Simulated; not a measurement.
# GaH2O (doublet): PBE, r2SCAN, PBE0, B3LYP, wB97M-V, B2PLYP, RPA-PBE over vertical spin and charge gaps, cc-pVTZ, part 2 of 3

Gaussian basis; cc-pVTZ, all electrons in the functionals, frozen cores in the correlation of double hybrids and RPA. The steps go on from the part before.

## 14. B3LYP, charge 0, doublet

in.yaml reads:

```yaml
crystal:
  periodic: [false, false, false]
  atoms:
    - {symbol: O, position_ang: [0.000000, 0.000000, 1.482333]}
    - {symbol: Ga, position_ang: [0.000000, 0.000000, -0.312174]}
    - {symbol: H, position_ang: [0.000000, -1.411154, -0.967676]}
    - {symbol: H, position_ang: [0.000000, 1.411154, -0.967676]}
basis:
  gaussian: {orbitals: cc-pVTZ}
magnetization: {spin_polarized: true, initial_magnetization: 1}
hamiltonian: {xc: {name: B3LYP}}
```

Started as:

```
$ dft run in.yaml --threads 2 --pin off --events-out ev --progress --plain --max-ram 24576MiB --backend cuda --devices 0, --max-vram 18GiB
```

Standard output, cut to the lines that bear on the results:

```text
Functional definition: B3LYP
  name "B3LYP"
  cite "Stephens, Devlin, Chabalowski & Frisch, J. Phys. Chem. 98, 11623 (1994) doi:10.1021/j100096a001"
  cite "Becke, Phys. Rev. A 38, 3098 (1988) doi:10.1103/PhysRevA.38.3098"
  cite "Lee, Yang & Parr, Phys. Rev. B 37, 785 (1988) doi:10.1103/PhysRevB.37.785"
  cite "Vosko, Wilk & Nusair, Can. J. Phys. 58, 1200 (1980) doi:10.1139/p80-159"
[...]
679 factors; their error is unknown
[...]
mean field -54458.86204620 eV, -2001.3262666553 hartree, gradient 1.9e-5 eV, S^2 0.755210; 2 other end points of the search recorded, 0 dependent functions left out
reference -54458.86226096 eV, -2001.3262745477 hartree; 21, 20 occupied and 80, 81 virtual orbitals, 679 factors
Total energy: -54458.86226096 eV, -2001.3262745477 hartree
```

Wall time 8 s (1 × H100 (card shared with other runs) with 2 threads of AMD EPYC 7R13, shared host); peak host memory 0.75 GiB.

From the report: ⟨S²⟩ of the determinant 0.755 (pure doublet: 0.75).

## 15. B3LYP, charge 0, quartet

Changes to in.yaml since step 14:

```diff
@@ -9,3 +9,3 @@
   gaussian: {orbitals: cc-pVTZ}
-magnetization: {spin_polarized: true, initial_magnetization: 1}
+magnetization: {spin_polarized: true, initial_magnetization: 3}
 hamiltonian: {xc: {name: B3LYP}}
```

Launched as before.

Standard output, cut to the lines that bear on the results:

```text
Functional definition: B3LYP
  name "B3LYP"
  cite "Stephens, Devlin, Chabalowski & Frisch, J. Phys. Chem. 98, 11623 (1994) doi:10.1021/j100096a001"
  cite "Becke, Phys. Rev. A 38, 3098 (1988) doi:10.1103/PhysRevA.38.3098"
  cite "Lee, Yang & Parr, Phys. Rev. B 37, 785 (1988) doi:10.1103/PhysRevB.37.785"
  cite "Vosko, Wilk & Nusair, Can. J. Phys. 58, 1200 (1980) doi:10.1139/p80-159"
[...]
679 factors; their error is unknown
[...]
mean field -54453.82567147 eV, -2001.1411832978 hartree, gradient 3.8e-5 eV, S^2 3.761334; 3 other end points of the search recorded, 0 dependent functions left out
reference -54453.82589174 eV, -2001.1411913925 hartree; 22, 19 occupied and 79, 82 virtual orbitals, 679 factors
Total energy: -54453.82589174 eV, -2001.1411913925 hartree
```

It took 6 s on 1 × H100 (card shared with other runs) with 2 threads of AMD EPYC 7R13, shared host; peak host memory 0.75 GiB.

From the report: ⟨S²⟩ of the determinant 3.761 (pure quartet: 3.75).

From charge 0, doublet: +485.9 kJ/mol.

## 16. B3LYP, charge 1, singlet

Changes to in.yaml since step 15:

```diff
@@ -9,3 +9,4 @@
   gaussian: {orbitals: cc-pVTZ}
-magnetization: {spin_polarized: true, initial_magnetization: 3}
+total_charge: 1
+magnetization: {spin_polarized: true, initial_magnetization: 0}
 hamiltonian: {xc: {name: B3LYP}}
```

Started as:

```
$ dft run in.yaml --threads 1 --pin off --events-out ev --progress --plain --max-ram 4096MiB --backend cpu
```

Standard output, cut to the lines that bear on the results:

```text
Functional definition: B3LYP
  name "B3LYP"
  cite "Stephens, Devlin, Chabalowski & Frisch, J. Phys. Chem. 98, 11623 (1994) doi:10.1021/j100096a001"
  cite "Becke, Phys. Rev. A 38, 3098 (1988) doi:10.1103/PhysRevA.38.3098"
  cite "Lee, Yang & Parr, Phys. Rev. B 37, 785 (1988) doi:10.1103/PhysRevB.37.785"
  cite "Vosko, Wilk & Nusair, Can. J. Phys. 58, 1200 (1980) doi:10.1139/p80-159"
[...]
679 factors; their error is unknown
[...]
mean field -54447.49385064 eV, -2000.9084931740 hartree, gradient 3.7e-6 eV, S^2 0.966021; 8 other end points of the search recorded, 0 dependent functions left out
reference -54447.49405816 eV, -2000.9085008003 hartree; 20, 20 occupied and 81, 81 virtual orbitals, 679 factors
Total energy: -54447.49405816 eV, -2000.9085008003 hartree
```

Wall time 15 s (1 thread of AMD EPYC 7R13, shared host); peak memory 0.29 GiB.

From the report: ⟨S²⟩ of the determinant 0.966 (pure singlet: 0.00). The determinant is far from a pure spin state, so its energy mixes those of several spin states (harmless only where they are near-degenerate, as at dissociation).

From charge 0, doublet: +1096.9 kJ/mol.

## 17. B3LYP, charge 1, triplet

Changes to in.yaml since step 16:

```diff
@@ -10,3 +10,3 @@
 total_charge: 1
-magnetization: {spin_polarized: true, initial_magnetization: 0}
+magnetization: {spin_polarized: true, initial_magnetization: 2}
 hamiltonian: {xc: {name: B3LYP}}
```

Started as:

```
$ dft run in.yaml --threads 2 --pin off --events-out ev --progress --plain --max-ram 24576MiB --backend cuda --devices 0, --max-vram 18GiB
```

Standard output, cut to the lines that bear on the results:

```text
Functional definition: B3LYP
  name "B3LYP"
  cite "Stephens, Devlin, Chabalowski & Frisch, J. Phys. Chem. 98, 11623 (1994) doi:10.1021/j100096a001"
  cite "Becke, Phys. Rev. A 38, 3098 (1988) doi:10.1103/PhysRevA.38.3098"
  cite "Lee, Yang & Parr, Phys. Rev. B 37, 785 (1988) doi:10.1103/PhysRevB.37.785"
  cite "Vosko, Wilk & Nusair, Can. J. Phys. 58, 1200 (1980) doi:10.1139/p80-159"
[...]
679 factors; their error is unknown
[...]
mean field -54447.84305041 eV, -2000.9213260290 hartree, gradient 2.4e-5 eV, S^2 2.014098; 5 other end points of the search recorded, 0 dependent functions left out
reference -54447.84325813 eV, -2000.9213336627 hartree; 21, 19 occupied and 80, 82 virtual orbitals, 679 factors
Total energy: -54447.84325813 eV, -2000.9213336627 hartree
```

Wall time 6 s (1 × H100 (card shared with other runs) with 2 threads of AMD EPYC 7R13, shared host); peak host memory 0.76 GiB.

From the report: ⟨S²⟩ of the determinant 2.014 (pure triplet: 2.00).

From charge 0, doublet: +1063.2 kJ/mol.

## 18. wB97M-V, charge 0, doublet

Changes to in.yaml since step 17:

```diff
@@ -9,4 +9,4 @@
   gaussian: {orbitals: cc-pVTZ}
-total_charge: 1
-magnetization: {spin_polarized: true, initial_magnetization: 2}
-hamiltonian: {xc: {name: B3LYP}}
+magnetization: {spin_polarized: true, initial_magnetization: 1}
+hamiltonian: {xc: {name: wB97M-V}}
+output: {forces: true, orbitals: {seedname: orbitals}}
```

Launched as before.

Standard output:

```text
Functional definition: wB97M-V
  name "wB97M-V"
  cite "Mardirossian & Head-Gordon, J. Chem. Phys. 144, 214110 (2016) doi:10.1063/1.4952647"
  cite "Becke, J. Chem. Phys. 107, 8554 (1997) doi:10.1063/1.475007"
  cite "Vydrov & Van Voorhis, J. Chem. Phys. 133, 244103 (2010) doi:10.1063/1.3521275"
  # Of w^i u^j: cxij and so on, Table III.
  parameter omega = 0.3/bohr
  parameter cx = 0.15
  parameter cx01 = 1.007
  parameter cx10 = 0.259
  parameter css00 = 0.443
  parameter css04 = -1.437
  parameter css10 = -4.535
  parameter css20 = -3.390
  parameter css43 = 4.278
  parameter cos00 = 1.000
  parameter cos10 = 1.358
  parameter cos20 = 2.924
  parameter cos21 = -8.812
  parameter cos60 = -1.390
  parameter cos61 = 9.142
  parameter b = 6.0
  parameter c = 0.01
  gx(w, u) = 1 - cx + cx01*u + cx10*w
  gss(w, u) = css00 + css04*u^4 + css10*w + css20*w^2 + css43*w^4*u^3
  gos(w, u) = cos00 + cos10*w + (cos20 + cos21*u)*w^2 + (cos60 + cos61*u)*w^6
  exchange = spin_sum(e_x_unif_sr(omega)*gx(b97_w, b97_u_x)) + cx*exact_x_sr(omega) + exact_x_lr(omega)
  correlation = spin_sum(e_c_pw_mod_same_spin*gss(b97_w, b97_u_same))
      + integral(e_c_pw_mod_opposite_spin*gos(b97_w_opposite, b97_u_opposite)) + vv10(b, c)
667 factors; their error is unknown
150 factors; integrals over basis functions are off by at most 6.8e-6 eV
mean field evaluation 1: about -54441.9416 eV, gradient 4.8e1 eV
mean field evaluation 2: about -54342.3954 eV, gradient 1.2e2 eV
mean field evaluation 4: about -54452.9390 eV, gradient 6.7e0 eV
mean field evaluation 8: about -54453.6319 eV, gradient 2.0e-1 eV
mean field evaluation 16: about -54453.7473 eV, gradient 1.1e-3 eV
mean field evaluation 32: about -54453.7473 eV, gradient 1.1e-5 eV
mean field -54453.74733028 eV, -2001.1383043121 hartree, gradient 1.1e-5 eV, S^2 0.755237; 2 other end points of the search recorded, 0 dependent functions left out
the calculation of the forces begins
reference -54453.74737568 eV, -2001.1383059804 hartree; 21, 20 occupied and 80, 81 virtual orbitals, 667 factors
Total energy: -54453.74737568 eV, -2001.1383059804 hartree
Atom 0 at     0.000000     0.000000     1.482333 Å, force    -0.000000    -0.000000     0.043857 eV/Å
Atom 1 at     0.000000     0.000000    -0.312174 Å, force     0.000000    -0.000000    -0.185806 eV/Å
Atom 2 at     0.000000    -1.411154    -0.967676 Å, force     0.000000     0.131578     0.070974 eV/Å
Atom 3 at     0.000000     1.411154    -0.967676 Å, force    -0.000000    -0.131578     0.070974 eV/Å
Dipole moment:    -0.000000     0.000000    -0.407093 e Å
```

Wall time 12 s (1 × H100 (card shared with other runs) with 2 threads of AMD EPYC 7R13, shared host); peak host memory 0.84 GiB.

From the report: ⟨S²⟩ of the determinant 0.755 (pure doublet: 0.75).

## 19. wB97M-V, charge 0, quartet

Changes to in.yaml since step 18:

```diff
@@ -9,3 +9,3 @@
   gaussian: {orbitals: cc-pVTZ}
-magnetization: {spin_polarized: true, initial_magnetization: 1}
+magnetization: {spin_polarized: true, initial_magnetization: 3}
 hamiltonian: {xc: {name: wB97M-V}}
```

Launched as before.

Standard output:

```text
Functional definition: wB97M-V
  name "wB97M-V"
  cite "Mardirossian & Head-Gordon, J. Chem. Phys. 144, 214110 (2016) doi:10.1063/1.4952647"
  cite "Becke, J. Chem. Phys. 107, 8554 (1997) doi:10.1063/1.475007"
  cite "Vydrov & Van Voorhis, J. Chem. Phys. 133, 244103 (2010) doi:10.1063/1.3521275"
  # Of w^i u^j: cxij and so on, Table III.
  parameter omega = 0.3/bohr
  parameter cx = 0.15
  parameter cx01 = 1.007
  parameter cx10 = 0.259
  parameter css00 = 0.443
  parameter css04 = -1.437
  parameter css10 = -4.535
  parameter css20 = -3.390
  parameter css43 = 4.278
  parameter cos00 = 1.000
  parameter cos10 = 1.358
  parameter cos20 = 2.924
  parameter cos21 = -8.812
  parameter cos60 = -1.390
  parameter cos61 = 9.142
  parameter b = 6.0
  parameter c = 0.01
  gx(w, u) = 1 - cx + cx01*u + cx10*w
  gss(w, u) = css00 + css04*u^4 + css10*w + css20*w^2 + css43*w^4*u^3
  gos(w, u) = cos00 + cos10*w + (cos20 + cos21*u)*w^2 + (cos60 + cos61*u)*w^6
  exchange = spin_sum(e_x_unif_sr(omega)*gx(b97_w, b97_u_x)) + cx*exact_x_sr(omega) + exact_x_lr(omega)
  correlation = spin_sum(e_c_pw_mod_same_spin*gss(b97_w, b97_u_same))
      + integral(e_c_pw_mod_opposite_spin*gos(b97_w_opposite, b97_u_opposite)) + vv10(b, c)
667 factors; their error is unknown
150 factors; integrals over basis functions are off by at most 6.8e-6 eV
mean field evaluation 1: about -54447.4491 eV, gradient 1.5e1 eV
mean field evaluation 2: about -54447.4038 eV, gradient 1.7e1 eV
mean field evaluation 4: about -54448.2975 eV, gradient 1.2e0 eV
mean field evaluation 8: about -54448.3055 eV, gradient 1.1e-1 eV
mean field evaluation 16: about -54448.4185 eV, gradient 1.9e-4 eV
mean field evaluation 32: about -54448.4185 eV, gradient 4.6e-5 eV
mean field -54448.41852912 eV, -2000.9424744814 hartree, gradient 4.6e-5 eV, S^2 3.763785; 3 other end points of the search recorded, 0 dependent functions left out
the calculation of the forces begins
reference -54448.41857111 eV, -2000.9424760248 hartree; 22, 19 occupied and 79, 82 virtual orbitals, 667 factors
Total energy: -54448.41857111 eV, -2000.9424760248 hartree
Atom 0 at     0.000000     0.000000     1.482333 Å, force     0.000000    -0.000000     2.258350 eV/Å
Atom 1 at     0.000000     0.000000    -0.312174 Å, force    -0.000000    -0.000000    -2.271581 eV/Å
Atom 2 at     0.000000    -1.411154    -0.967676 Å, force     0.000000    -0.038346     0.006615 eV/Å
Atom 3 at     0.000000     1.411154    -0.967676 Å, force     0.000000     0.038346     0.006615 eV/Å
Dipole moment:    -0.000000     0.000000     0.055718 e Å
```

Run time: 15 s. Hardware: 1 × H100 (card shared with other runs) with 2 threads of AMD EPYC 7R13, shared host; peak host memory 0.84 GiB.

From the report: ⟨S²⟩ of the determinant 3.764 (pure quartet: 3.75).

From charge 0, doublet: +514.2 kJ/mol.

## 20. wB97M-V, charge 1, singlet

Changes to in.yaml since step 19:

```diff
@@ -9,4 +9,5 @@
   gaussian: {orbitals: cc-pVTZ}
-magnetization: {spin_polarized: true, initial_magnetization: 3}
+total_charge: 1
+magnetization: {spin_polarized: true, initial_magnetization: 0}
 hamiltonian: {xc: {name: wB97M-V}}
-output: {forces: true, orbitals: {seedname: orbitals}}
+output: {orbitals: {seedname: orbitals}}
```

Started as:

```
$ dft run in.yaml --threads 1 --pin off --events-out ev --progress --plain --max-ram 4096MiB --backend cpu
```

Standard output, cut to the lines that bear on the results:

```text
Functional definition: wB97M-V
  name "wB97M-V"
  cite "Mardirossian & Head-Gordon, J. Chem. Phys. 144, 214110 (2016) doi:10.1063/1.4952647"
  cite "Becke, J. Chem. Phys. 107, 8554 (1997) doi:10.1063/1.475007"
  cite "Vydrov & Van Voorhis, J. Chem. Phys. 133, 244103 (2010) doi:10.1063/1.3521275"
  # Of w^i u^j: cxij and so on, Table III.
[...]
  gx(w, u) = 1 - cx + cx01*u + cx10*w
[...]
      + integral(e_c_pw_mod_opposite_spin*gos(b97_w_opposite, b97_u_opposite)) + vv10(b, c)
667 factors; their error is unknown
150 factors; integrals over basis functions are off by at most 6.8e-6 eV
[...]
mean field -54442.15017038 eV, -2000.7121165467 hartree, gradient 6.3e-6 eV, S^2 0.973644; 10 other end points of the search recorded, 0 dependent functions left out
reference -54442.15021541 eV, -2000.7121182016 hartree; 20, 20 occupied and 81, 81 virtual orbitals, 667 factors
Total energy: -54442.15021541 eV, -2000.7121182016 hartree
```

Run time: 60 s. Hardware: 1 thread of AMD EPYC 7R13, shared host; peak memory 0.41 GiB.

From the report: ⟨S²⟩ of the determinant 0.974 (pure singlet: 0.00). The determinant is far from a pure spin state, so its energy mixes those of several spin states (harmless only where they are near-degenerate, as at dissociation).

From charge 0, doublet: +1119.0 kJ/mol.

## 21. wB97M-V, charge 1, triplet

Changes to in.yaml since step 20:

```diff
@@ -10,4 +10,4 @@
 total_charge: 1
-magnetization: {spin_polarized: true, initial_magnetization: 0}
+magnetization: {spin_polarized: true, initial_magnetization: 2}
 hamiltonian: {xc: {name: wB97M-V}}
-output: {orbitals: {seedname: orbitals}}
+output: {forces: true, orbitals: {seedname: orbitals}}
```

Started as:

```
$ dft run in.yaml --threads 2 --pin off --events-out ev --progress --plain --max-ram 24576MiB --backend cuda --devices 0, --max-vram 18GiB
```

Standard output:

```text
Functional definition: wB97M-V
  name "wB97M-V"
  cite "Mardirossian & Head-Gordon, J. Chem. Phys. 144, 214110 (2016) doi:10.1063/1.4952647"
  cite "Becke, J. Chem. Phys. 107, 8554 (1997) doi:10.1063/1.475007"
  cite "Vydrov & Van Voorhis, J. Chem. Phys. 133, 244103 (2010) doi:10.1063/1.3521275"
  # Of w^i u^j: cxij and so on, Table III.
  parameter omega = 0.3/bohr
  parameter cx = 0.15
  parameter cx01 = 1.007
  parameter cx10 = 0.259
  parameter css00 = 0.443
  parameter css04 = -1.437
  parameter css10 = -4.535
  parameter css20 = -3.390
  parameter css43 = 4.278
  parameter cos00 = 1.000
  parameter cos10 = 1.358
  parameter cos20 = 2.924
  parameter cos21 = -8.812
  parameter cos60 = -1.390
  parameter cos61 = 9.142
  parameter b = 6.0
  parameter c = 0.01
  gx(w, u) = 1 - cx + cx01*u + cx10*w
  gss(w, u) = css00 + css04*u^4 + css10*w + css20*w^2 + css43*w^4*u^3
  gos(w, u) = cos00 + cos10*w + (cos20 + cos21*u)*w^2 + (cos60 + cos61*u)*w^6
  exchange = spin_sum(e_x_unif_sr(omega)*gx(b97_w, b97_u_x)) + cx*exact_x_sr(omega) + exact_x_lr(omega)
  correlation = spin_sum(e_c_pw_mod_same_spin*gss(b97_w, b97_u_same))
      + integral(e_c_pw_mod_opposite_spin*gos(b97_w_opposite, b97_u_opposite)) + vv10(b, c)
667 factors; their error is unknown
150 factors; integrals over basis functions are off by at most 6.8e-6 eV
mean field evaluation 1: about -54412.8252 eV, gradient 8.1e1 eV
mean field evaluation 2: about -54226.3000 eV, gradient 1.4e2 eV
mean field evaluation 4: about -54440.2866 eV, gradient 1.0e1 eV
mean field evaluation 8: about -54441.8445 eV, gradient 5.0e-1 eV
mean field evaluation 16: about -54441.9664 eV, gradient 3.9e-3 eV
mean field evaluation 32: about -54442.6387 eV, gradient 4.0e-3 eV
mean field -54442.63870641 eV, -2000.7300699148 hartree, gradient 1.1e-5 eV, S^2 2.014967; 4 other end points of the search recorded, 0 dependent functions left out
the calculation of the forces begins
reference -54442.63875124 eV, -2000.7300715621 hartree; 21, 19 occupied and 80, 82 virtual orbitals, 667 factors
Total energy: -54442.63875124 eV, -2000.7300715621 hartree
Atom 0 at     0.000000     0.000000     1.482333 Å, force    -0.000000     0.000000     2.025529 eV/Å
Atom 1 at     0.000000     0.000000    -0.312174 Å, force     0.000000    -0.000000    -2.307595 eV/Å
Atom 2 at     0.000000    -1.411154    -0.967676 Å, force     0.000000    -0.095077     0.141033 eV/Å
Atom 3 at     0.000000     1.411154    -0.967676 Å, force     0.000000     0.095077     0.141033 eV/Å
Dipole moment:    -0.000000     0.000000    -0.140381 e Å
```

It took 12 s on 1 × H100 (card shared with other runs) with 2 threads of AMD EPYC 7R13, shared host; peak host memory 0.84 GiB.

From the report: ⟨S²⟩ of the determinant 2.015 (pure triplet: 2.00).

From charge 0, doublet: +1071.8 kJ/mol.

## 22. B2PLYP, charge 0, doublet

Changes to in.yaml since step 21:

```diff
@@ -9,5 +9,4 @@
   gaussian: {orbitals: cc-pVTZ}
-total_charge: 1
-magnetization: {spin_polarized: true, initial_magnetization: 2}
-hamiltonian: {xc: {name: wB97M-V}}
-output: {forces: true, orbitals: {seedname: orbitals}}
+magnetization: {spin_polarized: true, initial_magnetization: 1}
+hamiltonian: {xc: {name: B2PLYP}}
+correlation: {electrons: outside_noble_gas}
```

The command is unchanged.

Standard output, cut to the lines that bear on the results:

```text
Functional definition: B2PLYP
  name "B2PLYP"
  cite "Grimme, J. Chem. Phys. 124, 034108 (2006) doi:10.1063/1.2148954"
  cite "Becke, Phys. Rev. A 38, 3098 (1988) doi:10.1103/PhysRevA.38.3098"
  cite "Lee, Yang & Parr, Phys. Rev. B 37, 785 (1988) doi:10.1103/PhysRevB.37.785"
[...]
613 factors; integrals over basis functions are off by at most 1.2e-3 eV
[...]
mean field -54442.30000875 eV, -2000.7176230052 hartree, gradient 5.7e-6 eV, S^2 0.756465; 4 other end points of the search recorded, 0 dependent functions left out
15 core orbitals not correlated, not the lowest: weight in the atoms' cores, before any rotation towards them, 0.594 or more for the frozen orbitals, at most 0.408 for the correlated occupied ones
reference -54442.30014423 eV, -2000.7176279839 hartree; 6, 5 occupied and 80, 81 virtual orbitals, 613 factors
second order -9.02261421 eV of doubles, -0.00000000 eV of singles
Total energy: -54444.73625006 eV, -2000.8071532222 hartree
```

Run time: 17 s. Hardware: 1 × H100 (card shared with other runs) with 2 threads of AMD EPYC 7R13, shared host; peak host memory 0.74 GiB.

From the report: ⟨S²⟩ of the determinant 0.756 (pure doublet: 0.75).

## 23. B2PLYP, charge 0, quartet

Changes to in.yaml since step 22:

```diff
@@ -9,3 +9,3 @@
   gaussian: {orbitals: cc-pVTZ}
-magnetization: {spin_polarized: true, initial_magnetization: 1}
+magnetization: {spin_polarized: true, initial_magnetization: 3}
 hamiltonian: {xc: {name: B2PLYP}}
```

Launched as before.

Standard output, cut to the lines that bear on the results:

```text
Functional definition: B2PLYP
  name "B2PLYP"
  cite "Grimme, J. Chem. Phys. 124, 034108 (2006) doi:10.1063/1.2148954"
  cite "Becke, Phys. Rev. A 38, 3098 (1988) doi:10.1103/PhysRevA.38.3098"
  cite "Lee, Yang & Parr, Phys. Rev. B 37, 785 (1988) doi:10.1103/PhysRevB.37.785"
[...]
613 factors; integrals over basis functions are off by at most 1.2e-3 eV
[...]
mean field -54437.08696516 eV, -2000.5260471868 hartree, gradient 6.6e-6 eV, S^2 3.770848; 6 other end points of the search recorded, 0 dependent functions left out
15 core orbitals not correlated, not the lowest: weight in the atoms' cores, before any rotation towards them, 0.781 or more for the frozen orbitals, at most 0.213 for the correlated occupied ones
reference -54437.08710334 eV, -2000.5260522648 hartree; 7, 4 occupied and 79, 82 virtual orbitals, 613 factors
second order -8.48800022 eV of doubles, -0.00000000 eV of singles
Total energy: -54439.37886340 eV, -2000.6102728937 hartree
```

Wall time 4.1 s (1 × H100 (card shared with other runs) with 2 threads of AMD EPYC 7R13, shared host); peak host memory 0.74 GiB.

From the report: ⟨S²⟩ of the determinant 3.771 (pure quartet: 3.75).

From charge 0, doublet: +516.9 kJ/mol.

## 24. B2PLYP, charge 1, singlet

Changes to in.yaml since step 23:

```diff
@@ -9,3 +9,4 @@
   gaussian: {orbitals: cc-pVTZ}
-magnetization: {spin_polarized: true, initial_magnetization: 3}
+total_charge: 1
+magnetization: {spin_polarized: true, initial_magnetization: 0}
 hamiltonian: {xc: {name: B2PLYP}}
```

Started as:

```
$ dft run in.yaml --threads 1 --pin off --events-out ev --progress --plain --max-ram 4096MiB --backend cpu
```

Standard output, cut to the lines that bear on the results:

```text
Functional definition: B2PLYP
  name "B2PLYP"
  cite "Grimme, J. Chem. Phys. 124, 034108 (2006) doi:10.1063/1.2148954"
  cite "Becke, Phys. Rev. A 38, 3098 (1988) doi:10.1103/PhysRevA.38.3098"
  cite "Lee, Yang & Parr, Phys. Rev. B 37, 785 (1988) doi:10.1103/PhysRevB.37.785"
[...]
613 factors; integrals over basis functions are off by at most 1.2e-3 eV
[...]
mean field -54430.96961670 eV, -2000.3012387774 hartree, gradient 8.3e-7 eV, S^2 1.029537; 10 other end points of the search recorded, 0 dependent functions left out
15 core orbitals not correlated, not the lowest: weight in the atoms' cores, before any rotation towards them, 0.770 or more for the frozen orbitals, at most 0.228 for the correlated occupied ones
reference -54430.96974787 eV, -2000.3012435978 hartree; 5, 5 occupied and 81, 81 virtual orbitals, 613 factors
second order -8.28167212 eV of doubles, -0.00000000 eV of singles
Total energy: -54433.20579934 eV, -2000.3834169738 hartree
```

Wall time 28 s (1 thread of AMD EPYC 7R13, shared host); peak memory 0.26 GiB.

From the report: ⟨S²⟩ of the determinant 1.030 (pure singlet: 0.00). The determinant is far from a pure spin state, so its energy mixes those of several spin states (harmless only where they are near-degenerate, as at dissociation).

From charge 0, doublet: +1112.5 kJ/mol.

(Continued in part 3 of 3.)
